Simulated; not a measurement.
**BeHBr (triplet): one geometry, many settings**

What do other methods and options give for BeHBr (triplet) at this geometry, and how long do they take?

The runs use an electronic-structure code, Gaussian basis; the settings change from run to run.

32 further runs of the same task are left out: 12 for a known fault of the program, 1 for a mislabelled method, 9 that didn't finish, 10 set aside as unsound or not needed.

**1. The system**

The geometry is a PBE0/def2-TZVP stationary point (not a proven minimum) of the parent state, kept for this charge and spin. No spin-orbit coupling is included. The filled d shell of Br may be among the frozen orbitals whatever the setting's name suggests; the logs give the count.

3 atoms, charge 0, spin multiplicity 3.

Atoms are counted from 1 here; the program's logs count them from 0.

Bond lengths: Br1–Be2 1.957 Å, Be2–H3 1.331 Å. Angles: Br1–Be2–H3 180.0°.

As a file:

```xyz
3

Br    0.0000    0.0000    1.7484
Be    0.0000    0.0000   -0.2088
H     0.0000    0.0000   -1.5396
```

**2. CCSD on UHF/cc-pVDZ**

Input file in.yaml:

```yaml
crystal:
  periodic: [false, false, false]
  atoms:
    - {symbol: Br, position_ang: [0.000000, 0.000000, 1.748400]}
    - {symbol: Be, position_ang: [0.000000, 0.000000, -0.208800]}
    - {symbol: H, position_ang: [0.000000, 0.000000, -1.539600]}
basis:
  gaussian: {orbitals: cc-pVDZ, fitting: {mean_field: def2-universal-jkfit}}
magnetization: {spin_polarized: true, initial_magnetization: 2}
correlation: {method: ccsd, electrons: outside_noble_gas}
```

On the command line:

```bash
$ dft run in.yaml --threads 1 --pin off --events-out ev --progress --plain --max-ram 2393MiB
```

Log:

```text
Functional definition: HF
  name "HF"
  cite "Fock, Z. Phys. 61, 126 (1930) doi:10.1007/BF01340294"
  parent pbe
  exchange = exact_x
  correlation = 0
335 factors; integrals over basis functions are off by at most 3.7e-1 eV
mean field evaluation 1: about -70405.2374 eV, gradient 9.1e0 eV
mean field evaluation 2: about -70406.0700 eV, gradient 3.0e0 eV
mean field evaluation 4: about -70406.1946 eV, gradient 4.2e-1 eV
mean field evaluation 8: about -70406.3495 eV, gradient 9.7e-1 eV
mean field evaluation 16: about -70407.5734 eV, gradient 4.4e-5 eV
mean field evaluation 32: about -70406.2025 eV, gradient 1.4e-3 eV
mean field evaluation 64: about -70407.5734 eV, gradient 2.3e-3 eV
mean field evaluation 96: about -70407.2261 eV, gradient 1.8e0 eV
mean field evaluation 128: about -70407.2887 eV, gradient 1.9e-2 eV
mean field evaluation 160: about -70406.8910 eV, gradient 5.4e0 eV
mean field evaluation 192: about -70406.2025 eV, gradient 1.4e-2 eV
mean field evaluation 224: about -70406.2605 eV, gradient 2.5e0 eV
mean field evaluation 256: about -70405.2209 eV, gradient 6.3e0 eV
mean field evaluation 288: about -70406.0305 eV, gradient 4.3e-1 eV
mean field evaluation 320: about -70403.2865 eV, gradient 2.7e0 eV
mean field evaluation 352: about -70402.8427 eV, gradient 4.5e-3 eV
mean field evaluation 384: about -70404.7365 eV, gradient 6.5e-1 eV
mean field evaluation 416: about -70404.9711 eV, gradient 2.3e0 eV
mean field -70407.60921276 eV, -2587.4319145772 hartree, gradient 2.4e-6 eV, S^2 2.006835; 16 other end points of the search recorded, 0 dependent functions left out
determinant -70407.60921276 eV, -2587.4319145772 hartree, with singles and doubles -70411.79576022 eV, -2587.5857673587 hartree
determinant -70407.57340465 eV, -2587.4305986535 hartree, with singles and doubles -70411.94629676 eV, -2587.5912994746 hartree
determinant -70407.28866562 eV, -2587.4201346873 hartree, with singles and doubles -70411.67271598 eV, -2587.5812455663 hartree
determinant -70406.20253558 eV, -2587.3802201443 hartree, with singles and doubles -70410.78348254 eV, -2587.5485668402 hartree
determinant -70405.97990273 eV, -2587.3720385381 hartree, with singles and doubles -70410.35940746 eV, -2587.5329823686 hartree
determinant -70407.60921276 eV, -2587.4319145772 hartree, with singles and doubles -70411.80144440 eV, -2587.5859762484 hartree
determinant -70407.57340465 eV, -2587.4305986535 hartree, with singles and doubles -70411.94889797 eV, -2587.5913950673 hartree
determinant -70407.28866562 eV, -2587.4201346873 hartree, with singles and doubles -70411.67405396 eV, -2587.5812947362 hartree
15 core orbitals not correlated: weight in the atoms' cores, before any rotation towards them, 1.000 or more for the frozen orbitals, at most 0.000 for the correlated occupied ones
reference -70407.57340465 eV, -2587.4305986535 hartree; 6, 4 occupied and 25, 27 virtual orbitals, 335 factors
second order -3.63359117 eV of doubles, -0.00000000 eV of singles
cycle   1  -4.37549325 eV  change    6.9e-8 eV  update   9.5e-6
Total energy: -70411.94889790 eV, -2587.5913950647 hartree
```

Wall time 10 s (1 thread of Arm Neoverse V2, shared host).

From the report: ⟨S²⟩ of the determinant 2.032 (pure triplet: 2.00); correlation -4.3755 eV; T1 0.013; largest double amplitude 0.07.

**3. NEVPT4(SD)(4,3)/cc-pVDZ**

Input file in.yaml:

```yaml
crystal:
  periodic: [false, false, false]
  atoms:
    - {symbol: Br, position_ang: [0.000000, 0.000000, 1.748400]}
    - {symbol: Be, position_ang: [0.000000, 0.000000, -0.208800]}
    - {symbol: H, position_ang: [0.000000, 0.000000, -1.539600]}
basis:
  gaussian: {orbitals: cc-pVDZ}
magnetization: {spin_polarized: false, initial_magnetization: 2}
correlation: {method: fic_nevpt4_sd, electrons: outside_noble_gas, active_space: {window: {electrons: 4, orbitals: 3}, states: [{multiplicity: 3, weights: [0.5, 1]}], root: 0}}
scf: {lower_state_search: off}
```

The command is unchanged.

Log:

```text
Functional definition: HF
  name "HF"
  cite "Fock, Z. Phys. 61, 126 (1930) doi:10.1007/BF01340294"
  parent pbe
  exchange = exact_x
  correlation = 0
these checks for a lower state are left out or cut short: stability, starts, cluster_reference, orbital_swaps, neighbouring_geometries, increment
837 factors; integrals over basis functions are off by at most 2.1e-7 eV
mean field evaluation 1: about -70405.1827 eV, gradient 1.1e1 eV
mean field evaluation 2: about -70405.2656 eV, gradient 1.1e1 eV
mean field evaluation 4: about -70406.0678 eV, gradient 9.6e-1 eV
mean field evaluation 8: about -70406.0827 eV, gradient 2.8e-1 eV
mean field evaluation 16: about -70406.0845 eV, gradient 8.2e-3 eV
mean field evaluation 32: about -70407.3839 eV, gradient 2.9e-6 eV
mean field -70407.38390566 eV, -2587.4236346941 hartree, gradient 1.7e-6 eV, S^2 2.000000; 0 other end points of the search recorded, 0 dependent functions left out
reference -70407.38390566 eV, -2587.4236346941 hartree; 21, 19 occupied and 25, 27 virtual orbitals, 837 factors
state -70406.77398254 eV, -2587.4012204327 hartree
state -70406.61199156 eV, -2587.3952673741 hartree
state -70406.77398254 eV, -2587.4012204327 hartree; corrected -70411.98376775 eV, -2587.5926765082 hartree
state -70406.61199156 eV, -2587.3952673741 hartree; corrected -70411.93928792 eV, -2587.5910419045 hartree
an earlier search ended where averaged states of different weights were degenerate, so these states were given the mean of their weights and the orbitals were optimised with it; in the result, neighbours among these states lie up to 1.6e-1 eV apart
Total energy: -70411.98376775 eV, -2587.5926765082 hartree
Checks for a lower state left out: stability, starts, cluster_reference, orbital_swaps, neighbouring_geometries, increment
```

It took 3.6 s on 1 thread of Arm Neoverse V2, shared host.

From the report: 5 determinants; active occupations (of the averaged states) 1.50, 1.50, 1.00.

**4. MP2 on UHF/cc-pVDZ**

Input file in.yaml:

```yaml
crystal:
  periodic: [false, false, false]
  atoms:
    - {symbol: Br, position_ang: [0.000000, 0.000000, 1.748400]}
    - {symbol: Be, position_ang: [0.000000, 0.000000, -0.208800]}
    - {symbol: H, position_ang: [0.000000, 0.000000, -1.539600]}
basis:
  gaussian: {orbitals: cc-pVDZ}
magnetization: {spin_polarized: true, initial_magnetization: 2}
correlation: {method: mp2, electrons: outside_noble_gas}
scf: {lower_state_search: off}
output: {forces: true}
```

Same command.

Log:

```text
Functional definition: HF
  name "HF"
  cite "Fock, Z. Phys. 61, 126 (1930) doi:10.1007/BF01340294"
  parent pbe
  exchange = exact_x
  correlation = 0
these checks for a lower state are left out or cut short: starts, cluster_reference, orbital_swaps, neighbouring_geometries, increment
489 factors; integrals over basis functions are off by at most 7.8e-4 eV
mean field evaluation 1: about -70405.1585 eV, gradient 9.1e0 eV
mean field evaluation 2: about -70405.2199 eV, gradient 9.2e0 eV
mean field evaluation 4: about -70406.1700 eV, gradient 1.1e0 eV
mean field evaluation 8: about -70406.2017 eV, gradient 1.9e-1 eV
mean field evaluation 16: about -70406.5563 eV, gradient 1.5e0 eV
mean field -70407.57429806 eV, -2587.4306314858 hartree, gradient 2.8e-6 eV, S^2 2.031667; 0 other end points of the search recorded, 0 dependent functions left out
15 core orbitals not correlated: weight in the atoms' cores, before any rotation towards them, 1.000 or more for the frozen orbitals, at most 0.000 for the correlated occupied ones
reference -70407.57429806 eV, -2587.4306314858 hartree; 6, 4 occupied and 25, 27 virtual orbitals, 489 factors
second order -3.63604409 eV of doubles, -0.00000000 eV of singles
the calculation of the forces begins
Total energy: -70411.21034215 eV, -2587.5642536416 hartree
Atom 0 at     0.000000     0.000000     1.748400 Å, force    -0.000000     0.000000     3.191554 eV/Å
Atom 1 at     0.000000     0.000000    -0.208800 Å, force     0.000000    -0.000000    -3.170728 eV/Å
Atom 2 at     0.000000     0.000000    -1.539600 Å, force    -0.000000     0.000000    -0.020826 eV/Å
Dipole moment:     0.000000     0.000000     1.190515 e Å
Checks for a lower state left out: starts, cluster_reference, orbital_swaps, neighbouring_geometries, increment
```

Wall time 1.2 s (1 thread of Arm Neoverse V2, shared host).

From the report: ⟨S²⟩ of the determinant 2.032 (pure triplet: 2.00).

**5. BCCD on UHF/cc-pVDZ**

Changes to in.yaml since step 4:

```diff
@@ -9,4 +9,3 @@
 magnetization: {spin_polarized: true, initial_magnetization: 2}
-correlation: {method: mp2, electrons: outside_noble_gas}
-scf: {lower_state_search: off}
-output: {forces: true}
+correlation: {method: bccd, electrons: valence}
+scf: {lower_state_search: light}
```

Same command.

Log:

```text
Functional definition: HF
  name "HF"
  cite "Fock, Z. Phys. 61, 126 (1930) doi:10.1007/BF01340294"
  parent pbe
  exchange = exact_x
  correlation = 0
489 factors; integrals over basis functions are off by at most 7.8e-4 eV
mean field evaluation 1: about -70405.1585 eV, gradient 9.1e0 eV
mean field evaluation 2: about -70405.2199 eV, gradient 9.2e0 eV
mean field evaluation 4: about -70406.1700 eV, gradient 1.1e0 eV
mean field evaluation 8: about -70406.2017 eV, gradient 1.9e-1 eV
mean field evaluation 16: about -70406.5563 eV, gradient 1.5e0 eV
mean field evaluation 32: about -70406.1927 eV, gradient 5.9e-1 eV
mean field evaluation 64: about -70407.4093 eV, gradient 3.6e0 eV
mean field evaluation 96: about -70407.6114 eV, gradient 2.2e-6 eV
mean field evaluation 128: about -70407.5743 eV, gradient 7.6e-3 eV
mean field evaluation 160: about -70407.2895 eV, gradient 2.7e-5 eV
mean field evaluation 192: about -70407.6057 eV, gradient 8.5e-1 eV
mean field evaluation 224: about -70407.5656 eV, gradient 4.1e-1 eV
mean field evaluation 256: about -70407.6056 eV, gradient 4.6e-1 eV
mean field evaluation 288: about -70407.4203 eV, gradient 2.2e0 eV
mean field evaluation 320: about -70407.2773 eV, gradient 4.7e-1 eV
mean field evaluation 352: about -70406.2035 eV, gradient 2.6e-2 eV
mean field evaluation 384: about -70405.9584 eV, gradient 6.4e-1 eV
mean field evaluation 416: about -70405.9202 eV, gradient 1.1e0 eV
mean field evaluation 448: about -70405.9868 eV, gradient 3.8e-1 eV
mean field evaluation 480: about -70406.0146 eV, gradient 8.5e-1 eV
mean field evaluation 512: about -70406.1985 eV, gradient 2.1e0 eV
mean field evaluation 544: about -70405.9855 eV, gradient 4.0e-1 eV
mean field evaluation 576: about -70405.9975 eV, gradient 7.9e-1 eV
mean field evaluation 608: about -70405.9815 eV, gradient 2.1e-3 eV
mean field evaluation 640: about -70404.6449 eV, gradient 8.4e-1 eV
mean field evaluation 672: about -70404.5996 eV, gradient 2.0e0 eV
mean field evaluation 704: about -70404.4988 eV, gradient 6.6e0 eV
mean field evaluation 736: about -70407.5722 eV, gradient 7.3e-2 eV
mean field evaluation 768: about -70407.2938 eV, gradient 5.7e-1 eV
mean field evaluation 800: about -70407.6114 eV, gradient 2.0e-3 eV
mean field evaluation 832: about -70406.2034 eV, gradient 5.0e-3 eV
mean field evaluation 864: about -70405.3749 eV, gradient 1.1e0 eV
mean field evaluation 896: about -70405.3799 eV, gradient 1.8e-3 eV
mean field evaluation 928: about -70406.2443 eV, gradient 8.9e0 eV
mean field -70407.61136022 eV, -2587.4319934949 hartree, gradient 1.7e-6 eV, S^2 2.006836; 17 other end points of the search recorded, 0 dependent functions left out
determinant -70407.61136022 eV, -2587.4319934949 hartree, with singles and doubles -70412.16525660 eV, -2587.5993461003 hartree
determinant -70407.57429806 eV, -2587.4306314858 hartree, with singles and doubles -70412.30643882 eV, -2587.6045344512 hartree
determinant -70407.28952287 eV, -2587.4201661906 hartree, with singles and doubles -70412.03316241 eV, -2587.5944917282 hartree
determinant -70406.20344402 eV, -2587.3802535290 hartree, with singles and doubles -70411.14180385 eV, -2587.5617349055 hartree
determinant -70405.98154809 eV, -2587.3720990039 hartree, with singles and doubles -70410.72545929 eV, -2587.5464345251 hartree
determinant -70405.37994909 eV, -2587.3499906484 hartree, with singles and doubles -70410.50123981 eV, -2587.5381946110 hartree
determinant -70407.61136022 eV, -2587.4319934949 hartree, with singles and doubles -70412.17108914 eV, -2587.5995604422 hartree
determinant -70407.57429806 eV, -2587.4306314858 hartree, with singles and doubles -70412.30888180 eV, -2587.6046242289 hartree
determinant -70407.28952287 eV, -2587.4201661906 hartree, with singles and doubles -70412.03443563 eV, -2587.5945385182 hartree
9 core orbitals not correlated: weight in the atoms' cores, before any rotation towards them, 1.000 or more for the frozen orbitals, at most 0.000 for the correlated occupied ones
reference -70407.57429806 eV, -2587.4306314858 hartree; 12, 10 occupied and 25, 27 virtual orbitals, 489 factors
second order -4.03293609 eV of doubles, -0.00000000 eV of singles
cycle   1  -4.73215810 eV  change    2.4e-3 eV  update   3.0e-3
cycle   2  -4.73098335 eV  change    1.2e-3 eV  update   1.2e-3
cycle   3  -4.73095538 eV  change    2.8e-5 eV  update   6.6e-4
cycle   4  -4.73117052 eV  change   -2.2e-4 eV  update   2.3e-4
cycle   5  -4.73128827 eV  change   -1.2e-4 eV  update   1.1e-4
cycle   6  -4.73132938 eV  change   -4.1e-5 eV  update   7.4e-5
cycle   7  -4.73137968 eV  change   -5.0e-5 eV  update   4.8e-5
cycle   8  -4.73140356 eV  change   -2.4e-5 eV  update   2.7e-5
Total energy: -70412.30570162 eV, -2587.6045073596 hartree
```

Wall time 21 s (1 thread of Arm Neoverse V2, shared host).

From the report: ⟨S²⟩ of the determinant 2.032 (pure triplet: 2.00); correlation -4.7314 eV; largest double amplitude 0.07.

**6. CCSD on UHF/cc-pVDZ**

Changes to in.yaml since step 5:

```diff
@@ -9,3 +9,4 @@
 magnetization: {spin_polarized: true, initial_magnetization: 2}
-correlation: {method: bccd, electrons: valence}
-scf: {lower_state_search: light}
+hamiltonian: {pseudopotentials: {relativity: scalar}}
+correlation: {method: ccsd, electrons: outside_noble_gas, diis_vectors: 1}
+output: {forces: true}
```

Same command.

Log:

```text
Functional definition: HF
  name "HF"
  cite "Fock, Z. Phys. 61, 126 (1930) doi:10.1007/BF01340294"
  parent pbe
  exchange = exact_x
  correlation = 0
489 factors; integrals over basis functions are off by at most 7.8e-4 eV
mean field evaluation 1: about -71076.2594 eV, gradient 9.1e0 eV
mean field evaluation 2: about -71076.3227 eV, gradient 9.2e0 eV
mean field evaluation 4: about -71077.2720 eV, gradient 1.1e0 eV
mean field evaluation 8: about -71077.3047 eV, gradient 5.9e-2 eV
mean field evaluation 16: about -71078.1648 eV, gradient 6.0e0 eV
mean field evaluation 32: about -71077.3032 eV, gradient 2.0e-1 eV
mean field evaluation 64: about -71078.6119 eV, gradient 1.8e-1 eV
mean field evaluation 96: about -71078.6281 eV, gradient 2.7e-5 eV
mean field evaluation 128: about -71078.6069 eV, gradient 2.1e-6 eV
mean field evaluation 160: about -71078.3257 eV, gradient 1.1e-6 eV
mean field evaluation 192: about -71078.6224 eV, gradient 8.4e-1 eV
mean field evaluation 224: about -71078.1685 eV, gradient 5.9e0 eV
mean field evaluation 256: about -71078.6217 eV, gradient 4.4e-1 eV
mean field evaluation 288: about -71078.2077 eV, gradient 5.4e0 eV
mean field evaluation 320: about -71078.3257 eV, gradient 7.7e-4 eV
mean field evaluation 352: about -71077.2733 eV, gradient 9.3e-1 eV
mean field evaluation 384: about -71077.3049 eV, gradient 4.3e-3 eV
mean field evaluation 416: about -71077.0244 eV, gradient 2.1e-1 eV
mean field evaluation 448: about -71077.2196 eV, gradient 2.0e0 eV
mean field evaluation 480: about -71076.9599 eV, gradient 9.8e-1 eV
mean field evaluation 512: about -71076.8510 eV, gradient 1.5e0 eV
mean field evaluation 544: about -71076.8537 eV, gradient 2.0e0 eV
mean field evaluation 576: about -71077.2333 eV, gradient 2.1e0 eV
mean field evaluation 608: about -71077.0283 eV, gradient 1.8e-1 eV
mean field evaluation 640: about -71075.6612 eV, gradient 1.3e0 eV
mean field evaluation 672: about -71075.7102 eV, gradient 1.7e0 eV
mean field evaluation 704: about -71075.7146 eV, gradient 1.7e0 eV
mean field evaluation 736: about -71078.6069 eV, gradient 1.6e-3 eV
mean field evaluation 768: about -71078.3318 eV, gradient 1.5e-1 eV
mean field evaluation 800: about -71077.7447 eV, gradient 2.7e0 eV
mean field evaluation 832: about -71077.1703 eV, gradient 3.0e0 eV
mean field evaluation 864: about -71076.4104 eV, gradient 3.6e-1 eV
mean field evaluation 896: about -71078.1738 eV, gradient 4.3e-1 eV
mean field -71078.62809351 eV, -2612.0914036121 hartree, gradient 1.7e-6 eV, S^2 2.006851; 17 other end points of the search recorded, 0 dependent functions left out
determinant -71078.62809351 eV, -2612.0914036121 hartree, with singles and doubles -71082.79813402 eV, -2612.2446497743 hartree
determinant -71078.60685483 eV, -2612.0906231047 hartree, with singles and doubles -71082.95668555 eV, -2612.2504764354 hartree
determinant -71078.32574013 eV, -2612.0802923300 hartree, with singles and doubles -71082.68513501 eV, -2612.2404971370 hartree
determinant -71077.30486589 eV, -2612.0427758937 hartree, with singles and doubles -71081.86122689 eV, -2612.2102190722 hartree
determinant -71077.03039120 eV, -2612.0326891352 hartree, with singles and doubles -71081.39623432 eV, -2612.1931309103 hartree
determinant -71076.40464639 eV, -2612.0096934375 hartree, with singles and doubles -71081.14489473 eV, -2612.1838943508 hartree
determinant -71078.62809351 eV, -2612.0914036121 hartree, with singles and doubles -71082.80387270 eV, -2612.2448606669 hartree
determinant -71078.60685483 eV, -2612.0906231047 hartree, with singles and doubles -71082.95932428 eV, -2612.2505734071 hartree
determinant -71078.32574013 eV, -2612.0802923300 hartree, with singles and doubles -71082.68648285 eV, -2612.2405466694 hartree
15 core orbitals not correlated: weight in the atoms' cores, before any rotation towards them, 1.000 or more for the frozen orbitals, at most 0.000 for the correlated occupied ones
reference -71078.60685482 eV, -2612.0906231046 hartree; 6, 4 occupied and 25, 27 virtual orbitals, 489 factors
second order -3.61808558 eV of doubles, -0.00000000 eV of singles
cycle   1  -4.35246947 eV  change   -1.5e-8 eV  update   2.4e-6
cycle   2  -4.35246928 eV  change    2.0e-7 eV  update   1.7e-6
cycle   3  -4.35246879 eV  change    4.8e-7 eV  update   6.9e-7
cycle   4  -4.35246847 eV  change    3.3e-7 eV  update   3.3e-7
cycle   5  -4.35246836 eV  change    1.1e-7 eV  update   1.7e-7
the calculation of the forces begins
Total energy: -71082.95932318 eV, -2612.2505733665 hartree
Relativity: scalar
Atom 0 at     0.000000     0.000000     1.748400 Å, force     0.000000    -0.000000     3.145111 eV/Å
Atom 1 at     0.000000     0.000000    -0.208800 Å, force    -0.000000    -0.000000    -3.026937 eV/Å
Atom 2 at     0.000000     0.000000    -1.539600 Å, force     0.000000     0.000000    -0.118174 eV/Å
Dipole moment:     0.000000    -0.000000     1.180936 e Å
```

Run time: 15 s. Hardware: 1 thread of Arm Neoverse V2, shared host.

From the report: ⟨S²⟩ of the determinant 2.032 (pure triplet: 2.00); correlation -4.3525 eV; T1 0.013; largest double amplitude 0.07.

**7. MP2 on UHF/cc-pVDZ**

Changes to in.yaml since step 6:

```diff
@@ -9,4 +9,2 @@
 magnetization: {spin_polarized: true, initial_magnetization: 2}
-hamiltonian: {pseudopotentials: {relativity: scalar}}
-correlation: {method: ccsd, electrons: outside_noble_gas, diis_vectors: 1}
-output: {forces: true}
+correlation: {method: mp2, electrons: outside_noble_gas}
```

Same command.

Log:

```text
Functional definition: HF
  name "HF"
  cite "Fock, Z. Phys. 61, 126 (1930) doi:10.1007/BF01340294"
  parent pbe
  exchange = exact_x
  correlation = 0
489 factors; integrals over basis functions are off by at most 7.8e-4 eV
mean field evaluation 1: about -70405.1585 eV, gradient 9.1e0 eV
mean field evaluation 2: about -70405.2199 eV, gradient 9.2e0 eV
mean field evaluation 4: about -70406.1700 eV, gradient 1.1e0 eV
mean field evaluation 8: about -70406.2017 eV, gradient 1.9e-1 eV
mean field evaluation 16: about -70406.5563 eV, gradient 1.5e0 eV
mean field evaluation 32: about -70406.2034 eV, gradient 3.0e-2 eV
mean field evaluation 64: about -70407.5742 eV, gradient 1.6e-2 eV
mean field evaluation 96: about -70407.5699 eV, gradient 8.9e-2 eV
mean field evaluation 128: about -70407.3363 eV, gradient 4.5e-1 eV
mean field evaluation 160: about -70407.1635 eV, gradient 3.2e0 eV
mean field evaluation 192: about -70407.5741 eV, gradient 1.7e-1 eV
mean field evaluation 224: about -70407.4371 eV, gradient 3.0e0 eV
mean field evaluation 256: about -70406.2034 eV, gradient 1.4e-5 eV
mean field -70407.61136022 eV, -2587.4319934949 hartree, gradient 1.7e-6 eV, S^2 2.006836; 15 other end points of the search recorded, 0 dependent functions left out
15 core orbitals not correlated: weight in the atoms' cores, before any rotation towards them, 1.000 or more for the frozen orbitals, at most 0.000 for the correlated occupied ones
reference -70407.61136022 eV, -2587.4319934949 hartree; 6, 4 occupied and 25, 27 virtual orbitals, 489 factors
second order -3.76332955 eV of doubles, -0.00000000 eV of singles
Total energy: -70411.37468977 eV, -2587.5702933050 hartree
```

Run time: 3.5 s. Hardware: 1 thread of Arm Neoverse V2, shared host.

From the report: ⟨S²⟩ of the determinant 2.007 (pure triplet: 2.00).

(Part 1 of 2 ends here.)
